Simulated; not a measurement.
**BeS+ (doublet): wave-function methods side by side at distance S1–Be2 = 6.141 Å, cc-pVDZ**

Aim: climb from Hartree-Fock through coupled cluster and multireference methods for BeS+ (doublet) at one geometry and basis, and see what each rung misses.

The runs use an electronic-structure code, Gaussian basis; cc-pVDZ, core rule «outside noble gas», up to 6 orbitals frozen.

The runs, in order: UHF; CCSD(T) on ROHF; CCSD(T) on UHF; BCCD(T) on ROHF; CISD; CCSDT(Q) on ROHF; CCSDT(Q) on UHF; CASSCF and MRCISD+Q, 3 electrons in 3 orbitals; CASSCF and NEVPT2, 3 electrons in 3 orbitals; Full CI; Full CI in the symmetry of the determinant.

39 further runs of the same task are left out: 22 for a known fault of the program, 12 that didn't finish, 5 set aside as unsound or not needed.

### 1 The geometry

The geometry derives from a PBE0/def2-TZVP stationary point (not a proven minimum). One bond is set to the value named and the two fragments are kept rigid.

2 atoms, charge 1, spin multiplicity 2.

Atoms are counted from 1 here; the program's logs count them from 0.

No contacts short enough for the rule that draws bonds.

Coordinates:

```xyz
2

S     0.0000    0.0000    0.0000
Be    0.0000    0.0000    6.1410
```

In the tables R marks a restricted open-shell determinant and U an unrestricted one; 'pair' is the active space of 3 electrons in 3 orbitals; energies count from the table's Hartree-Fock row.

### 2 UHF

in.yaml reads:

```yaml
crystal:
  periodic: [false, false, false]
  atoms:
    - {symbol: S, position_ang: [0.000000, 0.000000, 0.000000]}
    - {symbol: Be, position_ang: [0.000000, 0.000000, 6.141000]}
basis:
  gaussian: {orbitals: cc-pVDZ}
total_charge: 1
magnetization: {spin_polarized: true, initial_magnetization: 1}
hamiltonian: {xc: hf}
output: {orbitals: {seedname: orbitals}}
```

Started as:

```sh
dft run in.yaml --threads 1 --pin off --events-out ev --progress --plain --max-ram 2393MiB
```

The log of the run:

```text
Functional definition: HF
  name "HF"
  cite "Fock, Z. Phys. 61, 126 (1930) doi:10.1007/BF01340294"
  parent pbe
  exchange = exact_x
  correlation = 0
322 factors; integrals over basis functions are off by at most 2.3e-4 eV
mean field evaluation 1: about -11189.1178 eV, gradient 2.0e1 eV
mean field evaluation 2: about -11189.1431 eV, gradient 2.0e1 eV
mean field evaluation 4: about -11191.0239 eV, gradient 1.1e1 eV
mean field evaluation 8: about -11191.0239 eV, gradient 1.1e1 eV
mean field evaluation 16: about -11204.8822 eV, gradient 8.4e-3 eV
mean field evaluation 32: about -11204.9407 eV, gradient 5.2e-3 eV
mean field evaluation 64: about -11204.8826 eV, gradient 1.8e-2 eV
mean field evaluation 96: about -11204.1821 eV, gradient 9.0e0 eV
mean field evaluation 128: about -11204.2799 eV, gradient 2.5e0 eV
mean field evaluation 160: about -11202.0865 eV, gradient 6.6e-1 eV
mean field evaluation 192: about -11080.8849 eV, gradient 4.4e1 eV
mean field -11204.94067158 eV, -411.7739746988 hartree, gradient 4.1e-6 eV, S^2 1.757012; 5 other end points of the search recorded, 0 dependent functions left out
reference -11204.94067158 eV, -411.7739746988 hartree; 10, 9 occupied and 22, 23 virtual orbitals, 322 factors
Total energy: -11204.94067158 eV, -411.7739746988 hartree
```

Run time: 0.51 s. Hardware: 1 thread of Arm Neoverse V2, shared host.

From the report: ⟨S²⟩ of the determinant 1.757 (pure doublet: 0.75). The determinant is far from a pure spin state, so its energy mixes those of several spin states (harmless only where they are near-degenerate, as at dissociation).

### 3 CCSD(T) on ROHF

in.yaml reads:

```yaml
crystal:
  periodic: [false, false, false]
  atoms:
    - {symbol: S, position_ang: [0.000000, 0.000000, 0.000000]}
    - {symbol: Be, position_ang: [0.000000, 0.000000, 6.141000]}
basis:
  gaussian: {orbitals: cc-pVDZ}
total_charge: 1
magnetization: {spin_polarized: false, initial_magnetization: 1}
correlation: {method: ccsd_t, electrons: outside_noble_gas}
```

The command is unchanged.

The log of the run, cut to the lines that bear on the results:

```text
Functional definition: HF
  name "HF"
  cite "Fock, Z. Phys. 61, 126 (1930) doi:10.1007/BF01340294"
  parent pbe
[...]
322 factors; integrals over basis functions are off by at most 2.3e-4 eV
[...]
mean field -11202.66088333 eV, -411.6901940260 hartree, gradient 2.5e-6 eV, S^2 0.750000; 17 other end points of the search recorded, 0 dependent functions left out
[...]
determinant -11202.66088333 eV, -411.6901940260 hartree, with singles and doubles -11206.16630593 eV, -411.8190159304 hartree
determinant -11202.55255365 eV, -411.6862129836 hartree, with singles and doubles -11206.08288075 eV, -411.8159501119 hartree
determinant -11201.23870856 eV, -411.6379300672 hartree, with singles and doubles -11206.15504228 eV, -411.8186019992 hartree
determinant -11201.15929123 eV, -411.6350115341 hartree, with singles and doubles -11206.09166202 eV, -411.8162728175 hartree
determinant -11200.68545269 eV, -411.6175982889 hartree, with no singles and doubles
[...]
determinant -11201.23870856 eV, -411.6379300672 hartree, with singles and doubles -11207.67019459 eV, -411.8742828195 hartree
determinant -11201.15929123 eV, -411.6350115341 hartree, with singles and doubles -11207.67109323 eV, -411.8743158437 hartree
unrestricted determinant -11204.94067158 eV, -411.7739746988 hartree, S^2 1.7570
6 core orbitals not correlated: weight in the atoms' cores, before any rotation towards them, 1.000 or more for the frozen orbitals, at most 0.000 for the correlated occupied ones
reference -11201.23870856 eV, -411.6379300672 hartree; 4, 3 occupied and 22, 23 virtual orbitals, 322 factors
second order -4.44645354 eV of doubles, -0.09247490 eV of singles
cycle   1  -6.43145597 eV  change    3.0e-5 eV  update   1.3e-5
[...]
cycle   7  -6.43147525 eV  change    1.6e-6 eV  update   9.4e-7
perturbative correction 0.06821950 eV, 0.0025070202 hartree
WARN: these amplitudes may be one of several solutions (largest doubles amplitude 0.12, level shift 5.87 eV)
WARN: in the space of 8 natural orbitals, full CI finds another state of this spin 0.255 eV below this run's state, or below the method's energy where it doesn't find this run's state
Total energy: -11207.60196431 eV, -411.8717754030 hartree
```

It took 3.8 s on 1 thread of Arm Neoverse V2, shared host.

From the report: correlation -6.3633 eV; T1 0.556; largest double amplitude 0.12. The report flags that the cluster equations may have other roots.

### 4 CCSD(T) on UHF

Edit in.yaml of step 3 so:

```diff
@@ -8,3 +8,3 @@
 total_charge: 1
-magnetization: {spin_polarized: false, initial_magnetization: 1}
+magnetization: {spin_polarized: true, initial_magnetization: 1}
 correlation: {method: ccsd_t, electrons: outside_noble_gas}
```

Same command.

The log of the run, cut to the lines that bear on the results:

```text
Functional definition: HF
  name "HF"
  cite "Fock, Z. Phys. 61, 126 (1930) doi:10.1007/BF01340294"
  parent pbe
[...]
322 factors; integrals over basis functions are off by at most 2.3e-4 eV
[...]
mean field -11204.94067158 eV, -411.7739746988 hartree, gradient 2.6e-6 eV, S^2 1.757012; 21 other end points of the search recorded, 0 dependent functions left out
determinant -11204.94067158 eV, -411.7739746988 hartree, with singles and doubles -11207.73189153 eV, -411.8765501401 hartree
determinant -11204.88224179 eV, -411.7718274438 hartree, with singles and doubles -11207.67582776 eV, -411.8744898345 hartree
determinant -11204.41219260 eV, -411.7545534546 hartree, with singles and doubles -11207.24774873 eV, -411.8587582206 hartree
determinant -11204.35558653 eV, -411.7524732201 hartree, with singles and doubles -11207.19165663 eV, -411.8566968738 hartree
[...]
determinant -11204.88224179 eV, -411.7718274438 hartree, with singles and doubles -11207.67591416 eV, -411.8744930098 hartree
determinant -11204.41219260 eV, -411.7545534546 hartree, with singles and doubles -11207.25149155 eV, -411.8588957666 hartree
determinant -11204.35558653 eV, -411.7524732201 hartree, with singles and doubles -11207.19602584 eV, -411.8568574393 hartree
determinant -11204.35555019 eV, -411.7524718846 hartree, with singles and doubles -11207.19595718 eV, -411.8568549162 hartree
6 core orbitals not correlated: weight in the atoms' cores, before any rotation towards them, 1.000 or more for the frozen orbitals, at most 0.000 for the correlated occupied ones
reference -11204.94067158 eV, -411.7739746988 hartree; 4, 3 occupied and 22, 23 virtual orbitals, 322 factors
second order -2.27959154 eV of doubles, -0.00000000 eV of singles
cycle   1  -2.79128299 eV  change   -1.5e-7 eV  update   3.2e-6
perturbative correction -0.03104011 eV, -0.0011407029 hartree
Total energy: -11207.76299467 eV, -411.8776931596 hartree
```

It took 3.7 s on 1 thread of Arm Neoverse V2, shared host.

From the report: ⟨S²⟩ of the determinant 1.757 (pure doublet: 0.75); correlation -2.8223 eV; T1 0.007; largest double amplitude 0.05. The determinant is far from a pure spin state, so its energy mixes those of several spin states (harmless only where they are near-degenerate, as at dissociation).

### 5 BCCD(T) on ROHF

Edit in.yaml of step 4 so:

```diff
@@ -8,3 +8,3 @@
 total_charge: 1
-magnetization: {spin_polarized: true, initial_magnetization: 1}
-correlation: {method: ccsd_t, electrons: outside_noble_gas}
+magnetization: {spin_polarized: false, initial_magnetization: 1}
+correlation: {method: bccd_t, electrons: outside_noble_gas}
```

The command is unchanged.

The log of the run, cut to the lines that bear on the results:

```text
Functional definition: HF
  name "HF"
  cite "Fock, Z. Phys. 61, 126 (1930) doi:10.1007/BF01340294"
  parent pbe
[...]
322 factors; integrals over basis functions are off by at most 2.3e-4 eV
[...]
mean field -11202.66088333 eV, -411.6901940260 hartree, gradient 2.5e-6 eV, S^2 0.750000; 17 other end points of the search recorded, 0 dependent functions left out
[...]
determinant -11202.66088333 eV, -411.6901940260 hartree, with singles and doubles -11206.16630593 eV, -411.8190159304 hartree
determinant -11202.55255365 eV, -411.6862129836 hartree, with singles and doubles -11206.08288075 eV, -411.8159501119 hartree
determinant -11201.23870856 eV, -411.6379300672 hartree, with singles and doubles -11206.15504228 eV, -411.8186019992 hartree
determinant -11201.15929123 eV, -411.6350115341 hartree, with singles and doubles -11206.09166202 eV, -411.8162728175 hartree
[...]
determinant -11201.23870856 eV, -411.6379300672 hartree, with singles and doubles -11207.67019459 eV, -411.8742828195 hartree
determinant -11201.15929123 eV, -411.6350115341 hartree, with singles and doubles -11207.67109323 eV, -411.8743158437 hartree
unrestricted determinant -11204.94067158 eV, -411.7739746988 hartree, S^2 1.7570
6 core orbitals not correlated: weight in the atoms' cores, before any rotation towards them, 1.000 or more for the frozen orbitals, at most 0.000 for the correlated occupied ones
reference -11201.23870856 eV, -411.6379300672 hartree; 4, 3 occupied and 22, 23 virtual orbitals, 322 factors
second order -4.44645354 eV of doubles, -0.09247490 eV of singles
cycle   1  -6.96232906 eV  change   -5.3e-1 eV  update   2.0e-1
[...]
cycle  22  -6.43532257 eV  change    3.0e-6 eV  update   1.7e-6
perturbative correction -0.03197448 eV, -0.0011750404 hartree
WARN: these amplitudes may be one of several solutions (largest doubles amplitude 0.05, level shift 5.87 eV)
Total energy: -11207.70600561 eV, -411.8755988500 hartree
```

Run time: 4.2 s. Hardware: 1 thread of Arm Neoverse V2, shared host.

From the report: correlation -6.4673 eV; largest double amplitude 0.05. The report flags that the cluster equations may have other roots.

### 6 CISD

Edit in.yaml of step 5 so:

```diff
@@ -9,2 +9,2 @@
 magnetization: {spin_polarized: false, initial_magnetization: 1}
-correlation: {method: bccd_t, electrons: outside_noble_gas}
+correlation: {active_space: {ras: {orbitals: [3, 1, 22], electrons: 7, max_holes: 2, max_particles: 2}, fixed_orbitals: true}}
```

Same command.

The log of the run, cut to the lines that bear on the results:

```text
Functional definition: HF
  name "HF"
  cite "Fock, Z. Phys. 61, 126 (1930) doi:10.1007/BF01340294"
  parent pbe
[...]
322 factors; integrals over basis functions are off by at most 2.3e-4 eV
[...]
mean field -11202.66088333 eV, -411.6901940260 hartree, gradient 2.5e-6 eV, S^2 0.750000; 14 other end points of the search recorded, 0 dependent functions left out
reference -11202.66088333 eV, -411.6901940260 hartree; 10, 9 occupied and 22, 23 virtual orbitals, 322 factors
state -11206.17210725 eV, -411.8192291253 hartree
Total energy: -11206.17210725 eV, -411.8192291253 hartree
```

It took 1.1 s on 1 thread of Arm Neoverse V2, shared host.

From the report: 2,752 determinants.

### 7 CCSDT(Q) on ROHF

Edit in.yaml of step 6 so:

```diff
@@ -9,2 +9,2 @@
 magnetization: {spin_polarized: false, initial_magnetization: 1}
-correlation: {active_space: {ras: {orbitals: [3, 1, 22], electrons: 7, max_holes: 2, max_particles: 2}, fixed_orbitals: true}}
+correlation: {method: ccsdt_q, electrons: outside_noble_gas}
```

Same command.

The log of the run, cut to the lines that bear on the results:

```text
Functional definition: HF
  name "HF"
  cite "Fock, Z. Phys. 61, 126 (1930) doi:10.1007/BF01340294"
  parent pbe
[...]
535 factors; integrals over basis functions are off by at most 1.7e-7 eV
[...]
mean field -11202.66088459 eV, -411.6901940723 hartree, gradient 2.5e-6 eV, S^2 0.750000; 17 other end points of the search recorded, 0 dependent functions left out
[...]
determinant -11202.66088459 eV, -411.6901940723 hartree, with singles and doubles -11206.16633299 eV, -411.8190169250 hartree
determinant -11202.55255449 eV, -411.6862130146 hartree, with singles and doubles -11206.08291350 eV, -411.8159513154 hartree
determinant -11201.23870978 eV, -411.6379301121 hartree, with singles and doubles -11206.15507523 eV, -411.8186032099 hartree
determinant -11201.15929869 eV, -411.6350118085 hartree, with singles and doubles -11206.09170142 eV, -411.8162742655 hartree
[...]
determinant -11201.23870978 eV, -411.6379301121 hartree, with singles and doubles -11207.67021859 eV, -411.8742837014 hartree
determinant -11201.15929869 eV, -411.6350118085 hartree, with singles and doubles -11207.67111331 eV, -411.8743165820 hartree
unrestricted determinant -11204.94067658 eV, -411.7739748828 hartree, S^2 1.7570
6 core orbitals not correlated: weight in the atoms' cores, before any rotation towards them, 1.000 or more for the frozen orbitals, at most 0.000 for the correlated occupied ones
reference -11201.23870978 eV, -411.6379301121 hartree; 4, 3 occupied and 22, 23 virtual orbitals, 535 factors
second order -4.44651596 eV of doubles, -0.09247551 eV of singles
cycle   1  -6.43147987 eV  change    2.9e-5 eV  update   2.6e-2
[...]
cycle  34  -6.47443974 eV  change    6.9e-8 eV  update   1.9e-7
perturbative correction -0.00955888 eV, -0.0003512823 hartree
WARN: the results are in doubt because among natural orbitals the method converges to other amplitudes
Total energy: -11207.72270839 eV, -411.8762126662 hartree
In doubt: among natural orbitals the method converges to other amplitudes
```

It took 22 s on 1 thread of Arm Neoverse V2, shared host; peak memory 0.25 GiB.

From the report: correlation -6.4840 eV; T1 0.555; largest double amplitude 0.12. Mind the lines of doubt at the end of the log.

### 8 CCSDT(Q) on UHF

Edit in.yaml of step 7 so:

```diff
@@ -8,3 +8,3 @@
 total_charge: 1
-magnetization: {spin_polarized: false, initial_magnetization: 1}
+magnetization: {spin_polarized: true, initial_magnetization: 1}
 correlation: {method: ccsdt_q, electrons: outside_noble_gas}
```

The command is unchanged.

The log of the run, cut to the lines that bear on the results:

```text
Functional definition: HF
  name "HF"
  cite "Fock, Z. Phys. 61, 126 (1930) doi:10.1007/BF01340294"
  parent pbe
[...]
535 factors; integrals over basis functions are off by at most 1.7e-7 eV
[...]
mean field -11204.94067658 eV, -411.7739748828 hartree, gradient 7.4e-6 eV, S^2 1.757012; 21 other end points of the search recorded, 0 dependent functions left out
determinant -11204.94067658 eV, -411.7739748828 hartree, with singles and doubles -11207.73190875 eV, -411.8765507731 hartree
determinant -11204.88224628 eV, -411.7718276089 hartree, with singles and doubles -11207.67584479 eV, -411.8744904606 hartree
determinant -11204.41219579 eV, -411.7545535719 hartree, with singles and doubles -11207.24777327 eV, -411.8587591224 hartree
determinant -11204.35558929 eV, -411.7524733215 hartree, with singles and doubles -11207.19167628 eV, -411.8566975959 hartree
[...]
determinant -11204.41219579 eV, -411.7545535719 hartree, with singles and doubles -11207.25151249 eV, -411.8588965359 hartree
determinant -11204.35558929 eV, -411.7524733215 hartree, with singles and doubles -11207.19604576 eV, -411.8568581715 hartree
determinant -11204.35555353 eV, -411.7524720071 hartree, with singles and doubles -11207.19597814 eV, -411.8568556865 hartree
6 core orbitals not correlated: weight in the atoms' cores, before any rotation towards them, 1.000 or more for the frozen orbitals, at most 0.000 for the correlated occupied ones
reference -11204.94067658 eV, -411.7739748828 hartree; 4, 3 occupied and 22, 23 virtual orbitals, 535 factors
second order -2.27959945 eV of doubles, -0.00000000 eV of singles
cycle   1  -2.67328124 eV  change   -3.9e-1 eV  update   4.1e-2
[...]
cycle  75  -2.82957053 eV  change    8.6e-9 eV  update   8.6e-7
perturbative correction -0.00282215 eV, -0.0001037123 hartree
Total energy: -11207.77306926 eV, -411.8780633940 hartree
```

It took 20 s on 1 thread of Arm Neoverse V2, shared host.

From the report: ⟨S²⟩ of the determinant 1.757 (pure doublet: 0.75); correlation -2.8324 eV; T1 0.007; largest double amplitude 0.05. The determinant is far from a pure spin state, so its energy mixes those of several spin states (harmless only where they are near-degenerate, as at dissociation).

### 9 CASSCF and MRCISD+Q, 3 electrons in 3 orbitals

in.yaml reads:

```yaml
crystal:
  periodic: [false, false, false]
  atoms:
    - {symbol: S, position_ang: [0.000000, 0.000000, 0.000000]}
    - {symbol: Be, position_ang: [0.000000, 0.000000, 6.141000]}
basis:
  gaussian: {orbitals: cc-pVDZ}
total_charge: 1
magnetization: {spin_polarized: false, initial_magnetization: 1}
correlation: {method: fic_mrcisd_q, electrons: outside_noble_gas, active_space: {window: {electrons: 3, orbitals: 3}}}
```

Launched as before.

The log of the run, cut to the lines that bear on the results:

```text
Functional definition: HF
  name "HF"
  cite "Fock, Z. Phys. 61, 126 (1930) doi:10.1007/BF01340294"
  parent pbe
[...]
322 factors; integrals over basis functions are off by at most 2.3e-4 eV
[...]
mean field -11202.66088333 eV, -411.6901940260 hartree, gradient 2.5e-6 eV, S^2 0.750000; 14 other end points of the search recorded, 0 dependent functions left out
reference -11202.66088333 eV, -411.6901940260 hartree; 10, 9 occupied and 22, 23 virtual orbitals, 322 factors
state -11204.83206814 eV, -411.7699835963 hartree
contracted CI cycle   1: correlation 0.00000000 eV, 0.0000000000 hartree, residual 1.25e1 eV
contracted CI cycle   2: correlation -2.79281565 eV, -0.1026340821 hartree, residual 1.20e0 eV
contracted CI cycle   3: correlation -2.82395178 eV, -0.1037783136 hartree, residual 1.91e-1 eV
[...]
contracted CI cycle  13: correlation -2.90246739 eV, -0.1066637093 hartree, residual 1.81e-2 eV
contracted CI cycle  14: correlation -2.90247370 eV, -0.1066639411 hartree, residual 7.51e-3 eV
contracted CI cycle  15: correlation -2.90247479 eV, -0.1066639811 hartree, residual 2.96e-3 eV
contracted CI cycle  16: correlation -2.90247502 eV, -0.1066639896 hartree, residual 1.77e-3 eV
contracted CI cycle  17: correlation -2.90247512 eV, -0.1066639933 hartree, residual 1.43e-3 eV
contracted CI cycle  18: correlation -2.90247519 eV, -0.1066639959 hartree, residual 8.12e-4 eV
contracted CI cycle  19: correlation -2.90247521 eV, -0.1066639964 hartree, residual 3.87e-4 eV
state -11203.14849181 eV, -411.7081133074 hartree; corrected -11206.40970282 eV, -411.8279606013 hartree
state -11204.83206814 eV, -411.7699835963 hartree; corrected -11207.80674393 eV, -411.8793009153 hartree
the orbitals are reached from a further start. From the first start the search ends at -11203.14840507 eV, -411.7081101197 hartree
Total energy: -11207.80674393 eV, -411.8793009153 hartree
```

Wall time 2.5 s (1 thread of Arm Neoverse V2, shared host).

From the report: 3 determinants; active occupations 1.00, 1.00, 1.00.

### 10 CASSCF and NEVPT2, 3 electrons in 3 orbitals

Edit in.yaml of step 9 so:

```diff
@@ -9,2 +9,2 @@
 magnetization: {spin_polarized: false, initial_magnetization: 1}
-correlation: {method: fic_mrcisd_q, electrons: outside_noble_gas, active_space: {window: {electrons: 3, orbitals: 3}}}
+correlation: {method: sc_nevpt2, electrons: outside_noble_gas, active_space: {window: {electrons: 3, orbitals: 3}}}
```

Launched as before.

The log of the run, cut to the lines that bear on the results:

```text
Functional definition: HF
  name "HF"
  cite "Fock, Z. Phys. 61, 126 (1930) doi:10.1007/BF01340294"
  parent pbe
[...]
322 factors; integrals over basis functions are off by at most 2.3e-4 eV
[...]
mean field -11202.66088333 eV, -411.6901940260 hartree, gradient 2.5e-6 eV, S^2 0.750000; 14 other end points of the search recorded, 0 dependent functions left out
reference -11202.66088333 eV, -411.6901940260 hartree; 10, 9 occupied and 22, 23 virtual orbitals, 322 factors
state -11204.83206814 eV, -411.7699835963 hartree
state -11204.83206814 eV, -411.7699835963 hartree; corrected -11207.27038024 eV, -411.8595899132 hartree
state -11203.14849181 eV, -411.7081133074 hartree
state -11203.14849181 eV, -411.7081133074 hartree; corrected -11205.35692831 eV, -411.7892718517 hartree
state -11204.83206814 eV, -411.7699835963 hartree; corrected -11207.27038024 eV, -411.8595899132 hartree
the orbitals are reached from a further start. From the first start the search ends at -11203.14840507 eV, -411.7081101197 hartree
Total energy: -11207.27038024 eV, -411.8595899132 hartree
```

It took 2 s on 1 thread of Arm Neoverse V2, shared host.

From the report: 3 determinants; active occupations 1.00, 1.00, 1.00.

[end of part 1 of 2]
